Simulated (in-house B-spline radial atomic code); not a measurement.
# Te²⁺: ionisation energy by several methods

How far do functionals differ on the ionisation energy of Te²⁺? Each run solves Te²⁺ and then the next ion ([Kr] 4d10 5s2 5p1).

Program: in-house B-spline radial atomic code version 1. Level of theory: scalar-relativistic (X2C), several functionals, spin-polarised; spherical all-electron atom at the radial basis limit. These are calculated values, not measurements, unless marked.

## (1) Starting point

- element: tellurium (Z = 52)
- charge: +2
- electrons: 50
- configuration: [Kr] 4d10 5s2 5p2
- nucleus: Fermi, rms radius 4.742 fm

Outer shells as boxes (Hund's rule):

[Kr] 4d10 5s2 5p2
```
[Kr] core
4d [↑↓][↑↓][↑↓][↑↓][↑↓]
5s [↑↓]
5p [↑ ][↑ ][  ]
```

Where spins are not typed, each open shell is filled with up spins first.

## (2) PW91

Settings, as recorded:

```ini
Z = 52
electrons = 50.0
configuration = [Kr] 4d10 5s2 5p2
hamiltonian = x2c
method = pw91,pw91
spin_polarised = True
nucleus = fermi
rms_radius = 4.7423
mass_number = 130
atomic_mass = 129.906222745
speed_of_light = 137.035999084
```

## (3) RPBE

Changes to the settings of step 2:

```diff
@@ -4,3 +4,3 @@
 hamiltonian = x2c
-method = pw91,pw91
+method = rpbe,pbe
 spin_polarised = True
```

## (4) Hartree-Fock

Changes to the settings of step 3:

```diff
@@ -4,3 +4,3 @@
 hamiltonian = x2c
-method = rpbe,pbe
+method = hf
 spin_polarised = True
```

## (5) M06-L

Changes to the settings of step 4:

```diff
@@ -4,3 +4,3 @@
 hamiltonian = x2c
-method = hf
+method = m06l
 spin_polarised = True
```

## (6) AM05

Changes to the settings of step 5:

```diff
@@ -4,3 +4,3 @@
 hamiltonian = x2c
-method = m06l
+method = am05
 spin_polarised = True
```

## (7) SCAN

Changes to the settings of step 6:

```diff
@@ -4,3 +4,3 @@
 hamiltonian = x2c
-method = am05
+method = scan,scan
 spin_polarised = True
```

Q: The tabulated ionisation energy is 27.84 ± 0.04 eV (measured; NIST Atomic Spectra Database). What does each method give, and which comes nearest?

As calculated:

| method | rung | total energy (hartree) | ΔSCF (eV) | −ε highest (eV) | ΔSCF less tabulated (eV) |
| --- | --- | --- | --- | --- | --- |
| PW91 | GGA | -6793.3199 | 27.628 | 23.126 (5p up) | -0.212 |
| RPBE | GGA | -6792.7331 | 27.485 | 23.023 (5p up) | -0.355 |
| AM05 | GGA | -6786.7379 | 27.566 | 23.062 (5p up) | -0.274 |
| M06-L | meta-GGA | -6792.6738 | 27.207 | 22.702 (5p up) | -0.633 |
| SCAN | meta-GGA | -6793.2396 | 27.810 | 23.412 (5p up) | -0.030 |
| Hartree-Fock | Hartree-Fock | -6789.9905 | 26.963 | 27.242 (5p up) | -0.877 |

What this shows: The tabulated ionisation energy is 27.84 ± 0.04 eV (measured; NIST Atomic Spectra Database). SCAN comes nearest (-0.030 eV) and Hartree-Fock is farthest (-0.877 eV, 3.1 %). Mean absolute error by rung (exchange-only levels left out): GGA 0.28 eV, meta-GGA 0.33 eV, Hartree-Fock 0.88 eV. Relativistic terms that these runs lack can be as large as the gaps between close methods, so the nearest may be so by luck. Spin-orbit coupling is left out. Open shells are averaged (over orientations, and over spins where the run is restricted), while tables refer to the lowest levels. For the semilocal functionals minus the highest level recovers only 83 to 84 % of their own ΔSCF value, a mark of self-interaction.

**Sources of the measured values.**

From NIST Atomic Spectra Database: ionisation energy of Te²⁺ 27.84 ± 0.04 eV.

Cost: 6 timed runs behind this took 0.35 to 1.6 s of wall time each (median 0.51 s), on one thread (processor not recorded).
